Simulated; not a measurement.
# NbTe2: relaxation and properties, part 2 of 2

The task, for NbTe2: find the equilibrium cell and see whether it has a gap, which orbitals make up the states near it and how charge is shared.

DFT r2SCAN+D3(BJ), scalar-relativistic, plane waves, PAW.

## Step 4: Bands, states and charges

The input, input.yaml:

```yaml
crystal:
  lattice:
    - [7.3452635758, -1.8329738263, -0.0090553998]
    - [7.3452635758, 1.8329738263, -0.0090553998]
    - [-3.2706166811, 0.0, 8.8241057493]
  atoms:
    - { symbol: Nb, position: [0.3620216135, 0.3620216135, 0.7105523537] }
    - { symbol: Nb, position: [0.6379783865, 0.6379783865, 0.2894476463] }
    - { symbol: Nb, position: [0.0, 0.0, 0.0] }
    - { symbol: Te, position: [0.7040084585, 0.7040084585, 0.6192803332] }
    - { symbol: Te, position: [0.2959915415, 0.2959915415, 0.3807196668] }
    - { symbol: Te, position: [0.0035486484, 0.0035486484, 0.3072041184] }
    - { symbol: Te, position: [0.9964513516, 0.9964513516, 0.6927958816] }
    - { symbol: Te, position: [0.3511935063, 0.3511935063, 0.9879146447] }
    - { symbol: Te, position: [0.6488064937, 0.6488064937, 0.0120853553] }
basis:
  ecutwfc: 500
kpoints:
  mp_grid: { grid: [10, 10, 4] }
  band_path:
    path:
      - [[0.0, 0.0, 0.0], [-0.2677231, 0.2677231, 0.0]]
      - [[-0.7322769, -0.2677231, 0.0], [-0.5, -0.5, 0.0], [0.0, 0.0, 0.0], [-0.5, -0.5, 0.5], [-0.74192413, -0.25807587, 0.5]]
      - [[-0.25807587, 0.25807587, 0.5], [0.0, 0.0, 0.5], [0.0, 0.0, 0.0]]
      - [[-0.5, 0.0, 0.5], [0.0, 0.0, 0.0], [-0.5, 0.0, 0.0]]
    npoints: 14
hamiltonian:
  xc: r2scan
  dispersion: d3bj
scf:
  occupations: { method: gaussian, width: 0.1 }
  n_extra_bands: 22
output:
  forces: true
  stress: true
  eigenvalues: true
  populations: true
  dos: { projected: true, de: 0.02, nscf_kmesh: { grid: [15, 15, 6] } }
  bader: true
  write_density: true
  write_potential: true
  elf: true
  volumetric_format: npy
```

On the command line:

```sh
$ dft run input.yaml --threads 8 --pin off --max-ram 22528MiB --backend cpu --events-out ev --progress --plain --runs-dir out
```

Standard output:

```text
Warning: the engine holds no damping parameters fitted to this dispersion correction and functional, so the run takes those fitted to r2scan beside the three-body term, which d3bj leaves out (hamiltonian.dispersion, under Limitations)
Warning: RAYON_NUM_THREADS=8 ignored (pool sized by the plan → 8); use --threads N
basis.fft_grid_basis auto: the FFT boxes are laid along the combinations [[1, -1, 0], [0, 1, 0], [0, 0, 1]] of the cell's own vectors, 3.666, 7.571 and 9.411 Å long. The dense box has 27×60×72 points. Along the cell's own vectors, as sized, it would have 60×60×72, 2.22 times as many. Of the 4 symmetry operations that the crystal satisfies within crystal.symmetry.tolerance (time reversal apart; of a slab, those that keep its plane) the dense box along the cell's own vectors carries 4, and the one as laid loses 2 of those. basis.fft_grid_basis: typed keeps the cell's own vectors: state it where this run's energies or levels are differenced outside the engine with another run's, or held beside a run that keeps those vectors. Those combinations have planes normal to reciprocal vector 3, as the cell's own vectors have. Each planar average written beside output.write_density, output.write_potential has a row for each plane of the box: 72. The volumetric files lie along those combinations, not along the cell's own vectors: a cube or XSF file states them, and fields.json those of NumPy files.
scf.n_extra_bands = 22 over 68 filled bands (N_el = 135.0): the run solves 90 bands
Engine: dft, aarch64-unknown-linux-gnu
Pseudopotentials: kind: paw
Pseudopotential: Nb, paw, valence charge 13, recommended cutoff 500 eV (meta_gga), Nb.paw
Pseudopotential: Te, paw, valence charge 16, recommended cutoff 500 eV (meta_gga), Te.paw
Functional definition: r2SCAN
  parameter k0 = 0.174
  parameter k1 = 0.065
  parameter a1 = 4.9479
  exchange = r2scan_x(k0 = k0, k1 = k1, a1 = a1)
  correlation = r2scan_c
Crystal: 9 atoms, lattice volume = 237.501 Å³
Basis set: ecut = 500 eV, 6029 PW (Γ), FFT grids on a1−a2, a2, a3, exchange–correlation on 108×240×288 points (64 copies of the dense FFT grid, shifted against one another)
Bands: 90, of which v1, the nominal top of the filled ones, is band 68 counted from 1 (67 counted from 0)
Symmetry: 4 space group operations
Space group: C2/m (ITA 12), of the structure as read, at distance tolerance 6.2e-5 Å
k-points: 117 of 400
Non-local potential: Nb, projectors of the file, l = 0: 3, l = 1: 2, l = 2: 2, l = 3: 1
Non-local potential: Te, projectors of the file, l = 0: 2, l = 1: 2, l = 2: 2, l = 3: 2
PAW form: soft (Blöchl's): semilocal exchange-correlation on the pseudo side does not see the compensation charge
PAW frozen core: Nb, regenerated for the run's functional (the file was generated under x = pbe(κ = 0.804, μ = 0.2195149727645171), c = pbe(β = 0.06672455060314922))
PAW frozen core: Te, regenerated for the run's functional (the file was generated under x = pbe(κ = 0.804, μ = 0.2195149727645171), c = pbe(β = 0.06672455060314922))
PAW one-centre angular grid: Nb, 590 points (default); XC on 160 Gauss nodes
PAW one-centre angular grid: Te, 590 points (default); XC on 160 Gauss nodes
Initial density: superposition of atomic densities (neutral atoms: chi_scale 0, normalization atom), corrected by the library's trained network
Initial wavefunctions: pseudopotential atomic-orbital guess
Functional: x = r2scan, c = r2scan; τ floored in thin density (d = 2e-4 eV/Å³)
SCF iter   1: F=—  HF=-55666.866243 eV  |F-HF|=—  |Δ(HF+E_count)|=         —  Δρ=8.76e-3  dr2=4.82e-1  dr2_τ=5.32e-2  ethr=1.77e-3  ⟨swp⟩=6.4  Hψ=41701  notcnv=0  defer=475
preconditioner: auto → LDOS  [metal: Δε(μ)=0.006 eV  Ē_g=9.119 eV  σ=0.100 eV  W_gap=0.04  n_scr=64 (ndim 8)  ℏωp=17.2 eV  f_vac=0.012  D(μ)=3.29/eV (n_scr^D=12)  β→1.0]
SCF iter   2: F=—  HF=-55666.954230 eV  |F-HF|=—  |Δ(HF+E_count)|=   8.80e-2  Δρ=7.73e-3  dr2=5.53e-1  dr2_τ=4.72e-2  ethr=3.57e-4  ⟨swp⟩=2.7  Hψ=15866  notcnv=0  defer=1666
SCF iter   3: F=—  HF=-55666.890512 eV  |F-HF|=—  |Δ(HF+E_count)|=   6.37e-2  Δρ=1.34e-3  dr2=9.74e-3  dr2_τ=2.56e-4  ethr=3.57e-4  ⟨swp⟩=2.0  Hψ=12051  notcnv=0  defer=1666
SCF iter   4: F=—  HF=-55666.890895 eV  |F-HF|=—  |Δ(HF+E_count)|=   3.83e-4  Δρ=4.08e-4  dr2=4.34e-4  dr2_τ=2.44e-5  ethr=7.21e-6  ⟨swp⟩=2.8  Hψ=15605  notcnv=0  defer=1666
SCF iter   5: F=—  HF=-55666.890923 eV  |F-HF|=—  |Δ(HF+E_count)|=   2.83e-5  Δρ=1.04e-4  dr2=3.94e-5  dr2_τ=2.14e-6  ethr=3.21e-7  ⟨swp⟩=2.0  Hψ=16422  notcnv=0  defer=1666
SCF iter   6: F=—  HF=-55666.891130 eV  |F-HF|=—  |Δ(HF+E_count)|=   2.07e-4  Δρ=3.42e-5  dr2=1.62e-6  dr2_τ=2.06e-7  ethr=2.92e-8  ⟨swp⟩=2.0  Hψ=17548  notcnv=0  defer=1666
SCF iter   7: F=—  HF=-55666.891133 eV  |F-HF|=—  |Δ(HF+E_count)|=   3.36e-6  Δρ=1.17e-5  dr2=3.53e-7  dr2_τ=2.19e-8  ethr=1.20e-9  ⟨swp⟩=2.0  Hψ=16469  notcnv=0  defer=1666
SCF iter   8: F=-55666.891134 eV  HF=-55666.891134 eV  |F-HF|=4.95e-9  |Δ(HF+E_count)|=   3.81e-7  Δρ=3.52e-6  dr2=3.99e-8  dr2_τ=1.91e-9  ethr=7.41e-11  ⟨swp⟩=17.1  Hψ=83575  notcnv=0
SCF 1 converged in 8 iterations: F = -55666.891134 eV  dr2 = 3.99e-8
NSCF: frozen V_eff on 130 k-points
NSCF: frozen V_eff on 368 k-points
SCF converged after 8 iterations
Free energy (F): -55666.891134 eV
Harris-Foulkes:  -55666.891134 eV  (|F-HF|=4.95e-9)
Internal energy: -55666.875595 eV  (E = F + TS)
E sigma→0 (E₀):  -55666.883364 eV
Entropy (-TS):   -0.015539 eV (-1.727 meV/atom)
Fermi energy:    11.748268 eV
--- Per-component energies (eV) ---
  E_band       = -1842.842976
  E_kinetic    = 2263.080216
  E_local      = -9962.305304  (includes V_loc(G=0)·N_el)
  E_nonlocal   = -1502.220437
  E_hartree    = 5664.571220
  E_xc         = -1200.959089
  E_vxc        = -1379.701126  (∫ρ·V_xc dr)
  E_paw        = -37391.154244  (= ΣΔE_a)
  E_vpaw       = -2675.387163  (= ΣTr[D̂ρ^β])
  E_aug_tail   = -0.000220  (compensation charges beyond the density's cutoff)
  E_vtau       = 84.548516  (kinetic-family band-sum trace: ∫τ·v_τ [+ j·A + Jᵃ·Aᵃ] dr)
  E_ewald      = -13536.757645
  E_disp       = -2.261933  (pairwise vdW)
  E_core_change = 1.131841  (= ΣΔE_core)
  E_smearing   = -0.015539  (= −TS)
  E_closure    = 0.000000  (closes the sum)
  Σ components = -55666.891134   (vs F -55666.891134, Δ=0.00e0)
--- Forces (eV/Å), atoms counted from 1 ---
  atom   1  Nb    -0.00079630     0.00000000     0.00062826
  atom   2  Nb     0.00079630    -0.00000000    -0.00062826
  atom   3  Nb     0.00000000     0.00000000     0.00000000
  atom   4  Te    -0.00099774    -0.00000000     0.00059014
  atom   5  Te     0.00099774     0.00000000    -0.00059014
  atom   6  Te     0.00063186    -0.00000000     0.00045925
  atom   7  Te    -0.00063186     0.00000000    -0.00045925
  atom   8  Te    -0.00035119    -0.00000000     0.00027429
  atom   9  Te     0.00035119     0.00000000    -0.00027429
  max |Σ_I F_I| component: 0.00e0 eV/Å
--- Stress (GPa, compression-positive) ---
        0.002406      -0.000000      -0.001285
       -0.000000       0.007308       0.000000
       -0.001286       0.000000       0.015151
  P = ⅓ Tr σ = 0.0083 GPa (0.083 kbar)
--- Band table (eV; the first three rows and the last of 117) ---
  k-point 0: bands = ["-45.2908", "-45.2874", "-45.2279", "-25.9549", "-25.9508", "-25.9430", "-25.9411", "-25.9051", "-25.9038", "-25.8991", "-25.8963", "-25.8872", "-25.8870", "-25.8810", "-25.8802", "-25.8767", "-25.8760", "-25.8590", "-25.8588", "-25.8585", "-25.8575", "-25.8310", "-25.8303", "-25.7972", "-25.7956", "-25.7934", "-25.7895", "-25.7719", "-25.7661", "-25.7524", "-25.7483", "-25.7414", "-25.7352", "-20.7509", "-20.6850", "-20.6836", "-20.6604", "-20.6603", "-20.6063", "-20.5961", "-20.5638", "-20.4327", "-1.5526", "-0.4052", "-0.2228", "0.2306", "0.2905", "0.7370", "5.7732", "6.7813", "6.8498", "7.0713", "7.6085", "8.0925", "9.0109", "9.1461", "9.4508", "9.5468", "9.9376", "10.4547", "10.5042", "10.6796", "11.0029", "11.1804", "11.1868", "11.2141", "11.5855", "11.9520", "12.3098", "12.4925", "12.6135", "13.5585", "13.5782", "14.1414", "14.3444", "14.4693", "14.7932", "14.9292", "15.1577", "15.3414", "15.7331", "16.5661", "17.1202", "17.4014", "17.8842", "17.9593", "18.5073", "18.9479", "20.2168", "20.4886"]
  k-point 1: bands = ["-45.2907", "-45.2875", "-45.2279", "-25.9549", "-25.9508", "-25.9430", "-25.9411", "-25.9066", "-25.9025", "-25.8987", "-25.8966", "-25.8872", "-25.8869", "-25.8810", "-25.8802", "-25.8768", "-25.8760", "-25.8595", "-25.8591", "-25.8584", "-25.8568", "-25.8310", "-25.8304", "-25.7971", "-25.7956", "-25.7934", "-25.7895", "-25.7719", "-25.7661", "-25.7524", "-25.7483", "-25.7414", "-25.7352", "-20.7561", "-20.6856", "-20.6770", "-20.6601", "-20.6596", "-20.6055", "-20.5963", "-20.5645", "-20.4343", "-1.4513", "-0.7427", "-0.1020", "0.1713", "0.4931", "0.7336", "5.9353", "6.3520", "6.7439", "7.0980", "7.9838", "8.2823", "8.8964", "9.1007", "9.4783", "9.5956", "9.8555", "10.3595", "10.6458", "10.6934", "10.9125", "10.9807", "11.2080", "11.2875", "11.6601", "11.8116", "12.2249", "12.5487", "12.6721", "13.4883", "13.7519", "13.7592", "14.3175", "14.5418", "14.8559", "15.0482", "15.2663", "15.3417", "15.7638", "16.4549", "17.0775", "17.8310", "18.0609", "18.1645", "18.3428", "18.9711", "20.1607", "20.4457"]
  k-point 2: bands = ["-45.2906", "-45.2876", "-45.2279", "-25.9549", "-25.9508", "-25.9430", "-25.9411", "-25.9075", "-25.9020", "-25.8980", "-25.8971", "-25.8873", "-25.8868", "-25.8809", "-25.8803", "-25.8768", "-25.8760", "-25.8599", "-25.8591", "-25.8584", "-25.8563", "-25.8309", "-25.8304", "-25.7971", "-25.7956", "-25.7934", "-25.7894", "-25.7719", "-25.7661", "-25.7524", "-25.7483", "-25.7413", "-25.7352", "-20.7607", "-20.6862", "-20.6709", "-20.6602", "-20.6587", "-20.6044", "-20.5966", "-20.5653", "-20.4359", "-1.2045", "-1.1140", "-0.1076", "0.2117", "0.6148", "0.7262", "6.1012", "6.2247", "6.6384", "6.8859", "8.1171", "8.3873", "9.0632", "9.5047", "9.5249", "9.6139", "9.6182", "10.0804", "10.5727", "10.6436", "10.8131", "10.8720", "11.1837", "11.3618", "11.6631", "11.8658", "12.1708", "12.6036", "12.6681", "13.5177", "13.5370", "14.1083", "14.1355", "14.4775", "14.7249", "14.9852", "15.3378", "15.5857", "16.1720", "16.2237", "17.1033", "17.3587", "18.3512", "18.5060", "18.6958", "19.3672", "19.6718", "20.0357"]
  k-point 116: bands = ["-45.2908", "-45.2874", "-45.2279", "-25.9590", "-25.9469", "-25.9434", "-25.9407", "-25.9078", "-25.9005", "-25.8997", "-25.8971", "-25.8877", "-25.8864", "-25.8810", "-25.8797", "-25.8767", "-25.8760", "-25.8600", "-25.8593", "-25.8587", "-25.8562", "-25.8309", "-25.8305", "-25.7971", "-25.7953", "-25.7934", "-25.7891", "-25.7719", "-25.7661", "-25.7524", "-25.7483", "-25.7414", "-25.7352", "-20.7509", "-20.6850", "-20.6836", "-20.6605", "-20.6604", "-20.6062", "-20.5961", "-20.5638", "-20.4327", "-1.0323", "-0.7790", "-0.3423", "-0.1594", "0.4601", "0.6278", "6.7638", "7.3895", "7.5609", "7.5627", "7.8050", "8.0908", "8.1992", "8.5392", "9.1219", "9.3140", "9.5324", "9.7340", "10.0425", "10.1033", "10.7270", "10.7367", "11.2285", "11.2307", "11.9491", "12.0736", "12.2306", "12.2598", "12.5430", "13.1477", "13.2421", "13.9663", "14.2289", "14.7788", "15.4959", "15.7594", "15.7813", "15.7838", "16.8707", "17.0849", "17.9896", "18.1855", "18.3674", "18.7893", "18.8506", "19.2680", "19.5627", "19.8983"]
--- Löwdin populations: 9 sites ---
  site symbol       q [e]
     0     Nb     12.9353
     1     Nb     12.9353
     2     Nb     13.0001
     3     Te     15.9852
     4     Te     15.9852
     5     Te     15.9205
     6     Te     15.9205
     7     Te     15.9011
     8     Te     15.9011
  spilling = 0.003821 (of n_electrons = 135.000000)
--- Bader charges: 9 sites ---
  site symbol  charge [e]  shift [e]
     0     Nb      1.1856     0.0007
     1     Nb      1.1856     0.0007
     2     Nb      1.0355     0.0005
     3     Te     -0.5256     0.0001
     4     Te     -0.5256     0.0001
     5     Te     -0.5788     0.0004
     6     Te     -0.5788     0.0004
     7     Te     -0.5989     0.0004
     8     Te     -0.5990     0.0004
  estimated error of the sums over rays = 8.5e-4 e
```

Wall time 3.7 min (8 threads of Arm Neoverse V1, shared host); peak memory 5.8 GiB.

Site by site:

```
atom  Löwdin electrons  Bader charge (e)  Bader volume (Å³)
 Nb1             12.94             +1.19               15.3
 Nb2             12.94             +1.19               15.3
 Nb3             13.00             +1.04               16.0
 Te4             15.99             -0.53               32.2
 Te5             15.99             -0.53               32.2
 Te6             15.92             -0.58               32.0
 Te7             15.92             -0.58               32.0
 Te8             15.90             -0.60               31.3
 Te9             15.90             -0.60               31.3
```

The Löwdin counts miss 0.52 of the 135 electrons, which the atomic orbitals do not span, so they are no charges.

bands.tsv at the labelled points (eV, zero at the Fermi level; the bands nearest the Fermi level):

| point | band 64 | band 65 | band 66 | band 67 | band 68 | band 69 | band 70 | band 71 |
| --- | --- | --- | --- | --- | --- | --- | --- | --- |
| Γ | -0.57 | -0.56 | -0.53 | -0.16 | 0.20 | 0.56 | 0.74 | 0.86 |
| C | -1.77 | -1.46 | -1.34 | -1.10 | -0.57 | 1.30 | 1.56 | 2.05 |
| C2 | -1.77 | -1.46 | -1.34 | -1.10 | -0.57 | 1.30 | 1.56 | 2.05 |
| Y2 | -1.15 | -0.94 | -0.33 | -0.15 | 0.17 | 0.52 | 0.70 | 0.76 |
| Γ | -0.57 | -0.56 | -0.53 | -0.16 | 0.20 | 0.56 | 0.74 | 0.86 |
| M2 | -1.01 | -0.52 | -0.52 | 0.20 | 0.33 | 0.48 | 0.51 | 0.80 |
| D | -2.06 | -1.63 | -1.48 | -0.84 | -0.82 | 1.08 | 1.35 | 2.05 |
| D2 | -2.06 | -1.63 | -1.48 | -0.84 | -0.82 | 1.08 | 1.35 | 2.05 |
| A | -0.88 | -0.56 | -0.39 | -0.09 | 0.12 | 0.42 | 0.85 | 0.92 |
| Γ | -0.57 | -0.56 | -0.53 | -0.16 | 0.20 | 0.56 | 0.74 | 0.86 |
| L2 | -1.82 | -1.64 | -1.53 | -0.91 | -0.66 | 0.83 | 1.57 | 1.99 |
| Γ | -0.57 | -0.56 | -0.53 | -0.16 | 0.20 | 0.56 | 0.74 | 0.86 |
| V2 | -1.82 | -1.65 | -1.16 | -1.00 | -0.71 | 1.34 | 1.69 | 1.99 |

States per cell in windows of 1 eV, from dos.tsv and pdos.tsv (zero at the Fermi level):

```
from  to  total  Nb 4d  Te 5p
  -5  -4   7.07   1.31   5.20
  -4  -3   7.16   1.84   4.69
  -3  -2   9.11   2.94   5.67
  -2  -1   7.63   2.66   4.64
  -1   0   5.40   3.01   2.17
   0   1   3.62   2.17   1.30
   1   2   5.87   3.79   1.76
   2   3   8.54   5.45   2.37
   3   4   6.46   3.02   2.59
   4   5   2.79   1.04   0.98
   5   6   3.13   0.25   0.39
```

A further 99 or so states lie below the table's range.

The maps below are laid out on this run's own conventional cell (a, b, c = 14.691, 3.666, 9.411 Å).

Density in a lattice plane of the grid's cell (edges 14.69 and 9.41 Å, at 0.000 of the third edge), which holds Nb and Te.

Ten even steps from '0' (0.02 e/Å³) to '9' (13.30 e/Å³):
```
100000002000000000000001
000000000000000000000000
410000002310000000000000
910000003300000006200004
000000000000000047000000
000000000000000000000000
000000074000000000000000
940000260000000330000001
400000000000001320000001
000000000000000000000000
110000000000000020000000
320000008800000880000002
```
Columns run along the first of these edges and rows up along the second, over one cell in 24 and 12 even steps from the bottom left corner. Atoms in the plane (fractional): Nb at (0.36, 0.71), Nb at (0.64, 0.29), Nb at (0.00, 0.00), Te at (0.70, 0.62), Te at (0.30, 0.38), Te at (0.00, 0.31), Te at (1.00, 0.69), Te at (0.35, 0.99), Te at (0.65, 0.01).

ELF in the same plane.

Ten even steps from '0' (0.00) to '9' (0.76):
```
722100863575366689001218
786100597211112520001334
148300119881200188763375
069003349933201960385571
891012212111004820561476
121000488830003888400012
867416502840011121221019
017558306910233994330096
157336788100218891100384
743310002521111279500168
781210098666357536800122
091310670056365007601319
```
Columns run along the first of these edges and rows up along the second, over one cell in 24 and 12 even steps from the bottom left corner. Atoms in the plane (fractional): Nb at (0.36, 0.71), Nb at (0.64, 0.29), Nb at (0.00, 0.00), Te at (0.70, 0.62), Te at (0.30, 0.38), Te at (0.00, 0.31), Te at (1.00, 0.69), Te at (0.35, 0.99), Te at (0.65, 0.01).

Both are smooth fields of the valence electrons: close to the nuclei they are not physical.

Outside the cores ELF peaks at 0.77 beside Te, off the lines to its neighbours, 1.4 Å from Te; 0.74 on the Te–Nb line, 1.2 Å from Te.

## Step 5: Outcome

What follows sums up all 2 parts. Changes of volume or cell count from the first structure of part 1.

| quantity | value |
| --- | --- |
| relaxed cell (conventional) | a = 14.691 Å, b = 3.666 Å, c = 9.411 Å, α = 90.00°, β = 110.41°, γ = 90.00° |
| space group (0.01 Å) | C2/m (No. 12) |
| volume | 26.39 Å³/atom |
| gap | none (metal) |
| states at the Fermi level | 3.50 per eV per cell |
| Bader charges | Nb +1.04 to +1.19, Te -0.60 to -0.53 e |

In words: The relaxed volume is 0.7 % larger than at the start. Bands cross the Fermi level: a metal at this level of theory. Of the projected weight within 0.25 eV of the Fermi level, the largest part is Nb 4d (60 %) and Te 5p (37 %). Bader charges go up to 1.2 e. These runs have no spin-orbit coupling; with Te it would split and shift bands.
